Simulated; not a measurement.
**C₃H₃ClMgO₂: inputs that go wrong**

4 inputs were typed for C₃H₃ClMgO₂. Each is run as it stands; the log then has to tell whether the result can be used.

Method: the settings change from run to run; program: unnamed code, Gaussian basis.

## 1. The geometry

The structure was relaxed beforehand with PBE0-D4 in a triple-zeta def2 set.

SMILES `[Cl][Mg-]1[O]C=CC=[O+]1`, 10 atoms, charge 0, spin multiplicity 1.

Atoms are counted from 1 here; the program's logs count them from 0.

Bond lengths: Cl1–Mg2 2.190 Å, Mg2–O3 1.932 Å, Mg2–O7 1.932 Å, O3–C4 1.263 Å, C4–C5 1.394 Å, C4–H8 1.098 Å, C5–C6 1.394 Å, C5–H9 1.082 Å, C6–O7 1.263 Å, C6–H10 1.098 Å. Angles: Cl1–Mg2–O3 133.0°, Cl1–Mg2–O7 133.0°, O3–Mg2–O7 93.9°, Mg2–O3–C4 124.6°, O3–C4–C5 126.7°, O3–C4–H8 116.1°, C5–C4–H8 117.2°, C4–C5–C6 123.5°, C4–C5–H9 118.3°, C6–C5–H9 118.3°, C5–C6–O7 126.7°, C5–C6–H10 117.2°, O7–C6–H10 116.1°, Mg2–O7–C6 124.6°.

## 2. Attempt 1

The input, in.yaml:

```yaml
crystal:
  periodic: [false, false, false]
  atoms:
    - {symbol: Cl, position_ang: [1.607436, -3.748832, -0.752984]}
    - {symbol: Mg, position_ang: [0.762027, -1.768771, -0.353968]}
    - {symbol: O, position_ang: [-0.822921, -1.174642, 0.578231]}
    - {symbol: C, position_ang: [-1.165377, 0.033360, 0.714574]}
    - {symbol: C, position_ang: [-0.485482, 1.150379, 0.232437]}
    - {symbol: C, position_ang: [0.704502, 1.074250, -0.489085]}
    - {symbol: O, position_ang: [1.327928, 0.022651, -0.806283]}
    - {symbol: H, position_ang: [-2.094511, 0.212120, 1.270876]}
    - {symbol: H, position_ang: [-0.903563, 2.128382, 0.428708]}
    - {symbol: H, position_ang: [1.153060, 2.019905, -0.819604]}
basis:
  gaussian: {orbitals: cc-pVTZ, fitting: {mean_field: cc-pVTZ-jkfit}}
magnetization: {spin_polarized: true, initial_magnetization: 2}
hamiltonian: {xc: {name: B97}}
output: {forces: true}
```

The run is started by

```sh
$ dft run in.yaml --threads 4 --pin off --events-out ev --progress --plain --max-ram 11315MiB
```

The log of the run:

```text
Functional definition: B97
  name "B97"
  cite "Becke, J. Chem. Phys. 107, 8554 (1997) doi:10.1063/1.475007"
  parameter cx = 0.1943
  parameter cx0 = 0.8094
  parameter cx1 = 0.5073
  parameter cx2 = 0.7481
  parameter css0 = 0.1737
  parameter css1 = 2.3487
  parameter css2 = -2.4868
  parameter cos0 = 0.9454
  parameter cos1 = 0.7471
  parameter cos2 = -4.5961
  exchange = spin_sum(e_x_unif_s*poly(b97_u_x, cx0, cx1, cx2)) + cx*exact_x
  correlation = spin_sum(e_c_pw_same_spin*poly(b97_u_same, css0, css1, css2))
      + integral(e_c_pw_opposite_spin*poly(b97_u_opposite, cos0, cos1, cos2))
Error: <dir> the basis set cc-pVTZ-JKFIT has no functions for Mg
```

Wall time 0.1 s (4 threads of Arm Neoverse V1, shared host).

Diagnosis: The program refused the input. The fitting set named has no entry for an element of this molecule. Cure: leave the fitting key out, or name a set that covers all elements and suits the basis. The input also asks for charge 0 and multiplicity 3, not those of the species named; set them back first.

## 3. Attempt 2

The input, in.yaml:

```yaml
crystal:
  periodic: [false, false, false]
  atoms:
    - {symbol: Cl, position_ang: [3.420585, -8.131946, -1.785108]}
    - {symbol: Mg, position_ang: [1.714117, -4.203181, -0.665243]}
    - {symbol: O, position_ang: [-2.020235, -2.794302, 1.073733]}
    - {symbol: C, position_ang: [-2.558414, -0.198616, 1.705447]}
    - {symbol: C, position_ang: [-0.982472, 2.767028, 0.431782]}
    - {symbol: C, position_ang: [1.625743, 2.396851, -1.094105]}
    - {symbol: O, position_ang: [2.912179, 0.189945, -1.949229]}
    - {symbol: H, position_ang: [-4.602286, 0.455894, 2.877497]}
    - {symbol: H, position_ang: [-1.887567, 4.409006, 0.687848]}
    - {symbol: H, position_ang: [2.398701, 4.561359, -2.039381]}
basis:
  gaussian: {orbitals: "6-31G*"}
hamiltonian: {xc: {name: wB97}}
```

The command is unchanged.

The log of the run (excerpt; [...] marks lines left out):

```text
Functional definition: wB97
  name "wB97"
  cite "Chai & Head-Gordon, J. Chem. Phys. 128, 084106 (2008) doi:10.1063/1.2834918"
  cite "Becke, J. Chem. Phys. 107, 8554 (1997) doi:10.1063/1.475007"
[...]
  # The coefficients of nought are those of the uniform gas.
[...]
      + integral(e_c_pw_opposite_spin*poly(b97_u_opposite, 1, cos1, cos2, cos3, cos4))
1324 factors; their error is unknown
429 factors; integrals over basis functions are off by at most 4.1e-5 eV
[...]
mean field -25167.66744289 eV, -924.8947192684 hartree, gradient 1.0e-5 eV, S^2 0.000000; 6 other end points of the search recorded, 0 dependent functions left out
reference -25167.66742507 eV, -924.8947186137 hartree; 33, 33 occupied and 86, 86 virtual orbitals, 1324 factors
Total energy: -25167.66742507 eV, -924.8947186137 hartree
```

Run time: 17 s. Hardware: 4 threads of Arm Neoverse V1, shared host; peak memory 0.34 GiB.

**Diagnosis.** It ended without an error, which proves nothing about the input. The geometry is stretched to more than twice its size. The shortest distance is 1.89 Å (C5–H9), against 1.08 Å in the relaxed molecule. Its coordinates are also moved off the relaxed structure (shortest distance 1.89 Å, against 1.08 Å), and have to be restored too. Its energy is no property of the relaxed molecule. Cure: use the relaxed coordinates.

## 4. Attempt 3

The input, in.yaml:

```yaml
crystal:
  periodic: [false, false, false]
  atoms:
    - {symbol: Cl, position_ang: [1.839065, -3.676658, -0.487098]}
    - {symbol: Mg, position_ang: [0.816373, -1.703617, -0.105499]}
    - {symbol: O, position_ang: [-1.047791, -1.038997, 0.678817]}
    - {symbol: C, position_ang: [-1.162784, 0.207782, 0.680215]}
    - {symbol: C, position_ang: [-0.426223, 1.252997, 0.211773]}
    - {symbol: C, position_ang: [0.893058, 1.248427, -0.341210]}
    - {symbol: O, position_ang: [1.808539, -0.134979, -0.885649]}
    - {symbol: H, position_ang: [-2.475743, -0.084175, 1.440216]}
    - {symbol: H, position_ang: [-1.038020, 2.175802, 0.395812]}
    - {symbol: H, position_ang: [1.123213, 1.959317, -0.956731]}
basis:
  gaussian: {orbitals: def2-TZVPP, final_grid: {core_spheres: 1, valence_spheres: 1, degree: 1}}
hamiltonian: {xc: {name: PBE}}
output: {forces: true}
```

Launched as before.

The log of the run (excerpt; [...] marks lines left out):

```text
Functional definition: PBE
  name "PBE"
  cite "Perdew, Burke & Ernzerhof, Phys. Rev. Lett. 77, 3865 (1996) doi:10.1103/PhysRevLett.77.3865"
  parent pbe
[...]
1601 factors; their error is unknown
[...]
a density is far from that of the atoms, so the factors are made again for it
2703 factors; integrals over basis functions are off by at most 2.1e-4 eV
[...]
mean field -25603.03258558 eV, -940.8940931611 hartree, gradient 2.2e-5 eV, S^2 0.000000; 0 other end points of the search recorded, 0 dependent functions left out
[...]
reference -25603.03266539 eV, -940.8940960941 hartree; 33, 33 occupied and 238, 238 virtual orbitals, 2703 factors
Total energy: -25603.03266539 eV, -940.8940960941 hartree
Atom 0 at     1.839065    -3.676658    -0.487098 Å, force    75.609885  -139.133856     3.898716 eV/Å
Atom 1 at     0.816373    -1.703617    -0.105499 Å, force   -60.012711   196.360192    -6.080944 eV/Å
Atom 2 at    -1.047791    -1.038997     0.678817 Å, force   -11.916773    41.903237    32.864343 eV/Å
Atom 3 at    -1.162784     0.207782     0.680215 Å, force    55.060565    29.062922   -22.522889 eV/Å
Atom 4 at    -0.426223     1.252997     0.211773 Å, force    49.008253   -85.228770   -25.833546 eV/Å
Atom 5 at     0.893058     1.248427    -0.341210 Å, force  -166.335740  -143.369755    -9.321684 eV/Å
Atom 6 at     1.808539    -0.134979    -0.885649 Å, force   -43.985596    12.131882   -21.723154 eV/Å
Atom 7 at    -2.475743    -0.084175     1.440216 Å, force    18.952165     6.230217    -6.485585 eV/Å
Atom 8 at    -1.038020     2.175802     0.395812 Å, force     7.104230   -17.513358   -12.231645 eV/Å
Atom 9 at     1.123213     1.959317    -0.956731 Å, force    76.515722    99.557289    67.436387 eV/Å
Dipole moment:    -3.680319     2.313131     1.562470 e Å
```

Run time: 16 s. Hardware: 4 threads of Arm Neoverse V1, shared host; peak memory 0.89 GiB.

What is wrong: It ended without an error, which proves nothing about the input. The integration grid is far too coarse. Its coordinates are also moved off the relaxed structure (shortest distance 0.97 Å, against 1.08 Å), and have to be restored too. Its energy carries the error of the grid. Fix: drop final_grid and take the default grid.

## 5. Attempt 4

The input, in.yaml:

```yaml
crystal:
  periodic: [false, false, false]
  atoms:
    - {symbol: Cl, position_ang: [3.536360, -8.247431, -1.656564]}
    - {symbol: Mg, position_ang: [1.676459, -3.891297, -0.778730]}
    - {symbol: O, position_ang: [-1.810425, -2.584212, 1.272109]}
    - {symbol: C, position_ang: [-2.563830, 0.073392, 1.572062]}
    - {symbol: C, position_ang: [-1.068061, 2.530834, 0.511361]}
    - {symbol: C, position_ang: [1.549905, 2.363351, -1.075986]}
    - {symbol: O, position_ang: [2.921442, 0.049831, -1.773823]}
    - {symbol: H, position_ang: [-4.607924, 0.466663, 2.795926]}
    - {symbol: H, position_ang: [-1.987838, 4.682440, 0.943158]}
    - {symbol: H, position_ang: [2.536732, 4.443791, -1.803129]}
basis:
  gaussian: {orbitals: def2-TZVPD, fitting: {mean_field: def2-universal-jkfit}}
hamiltonian: {xc: {name: BHLYP}, dispersion: d4}
```

Launched as before.

The log of the run:

```text
Functional definition: BHLYP
  name "BHLYP"
  cite "Becke, J. Chem. Phys. 98, 1372 (1993) doi:10.1063/1.464304"
  cite "Becke, Phys. Rev. A 38, 3098 (1988) doi:10.1103/PhysRevA.38.3098"
  cite "Lee, Yang & Parr, Phys. Rev. B 37, 785 (1988) doi:10.1103/PhysRevB.37.785"
  parameter a = 0.5
  exchange = (1 - a)*b88_x + a*exact_x
  correlation = lyp_c
673 factors; integrals over basis functions are off by at most 1.2e0 eV
mean field evaluation 1: about -25106.4649 eV, gradient 1.3e2 eV
mean field evaluation 2: about -23754.1279 eV, gradient 3.8e2 eV
mean field evaluation 4: about -24957.1576 eV, gradient 1.2e2 eV
mean field evaluation 8: about -25169.4409 eV, gradient 7.3e0 eV
mean field evaluation 16: about -25171.0349 eV, gradient 1.7e-5 eV
mean field evaluation 32: about -25170.9970 eV, gradient 3.2e0 eV
mean field -25171.03490451 eV, -925.0184712006 hartree, gradient 1.7e-5 eV, S^2 0.000000; 6 other end points of the search recorded, 0 dependent functions left out
reference -25171.03525295 eV, -925.0184840056 hartree; 33, 33 occupied and 266, 266 virtual orbitals, 673 factors
Total energy: -25171.18371331 eV, -925.0239398231 hartree
```

Run time: 24 s. Hardware: 4 threads of Arm Neoverse V1, shared host; peak memory 0.55 GiB.

**Diagnosis.** It ended without an error, which proves nothing about the input. The geometry is stretched to more than twice its size. The shortest distance is 2.38 Å (C5–H9), against 1.08 Å in the relaxed molecule. Its energy is no property of the relaxed molecule. To mend it, use the relaxed coordinates.

## 6. Summary

```tsv
attempt	level	ended	cause	time
1	B97/cc-pVTZ	refused	the fitting set named has no entry for an element of this molecule	0.1 s
2	wB97/6-31G*	converged	the geometry is stretched to more than twice its size	17 s
3	PBE/def2-TZVPP	converged	the integration grid is far too coarse	16 s
4	BHLYP/def2-TZVPD	converged	the geometry is stretched to more than twice its size	24 s
```

In words: 1 refused, 3 converged. A refusal costs next to no computing time. The dangerous case is the input that converges on a wrong geometry, charge, spin, basis or grid: often only a look at the input shows it.
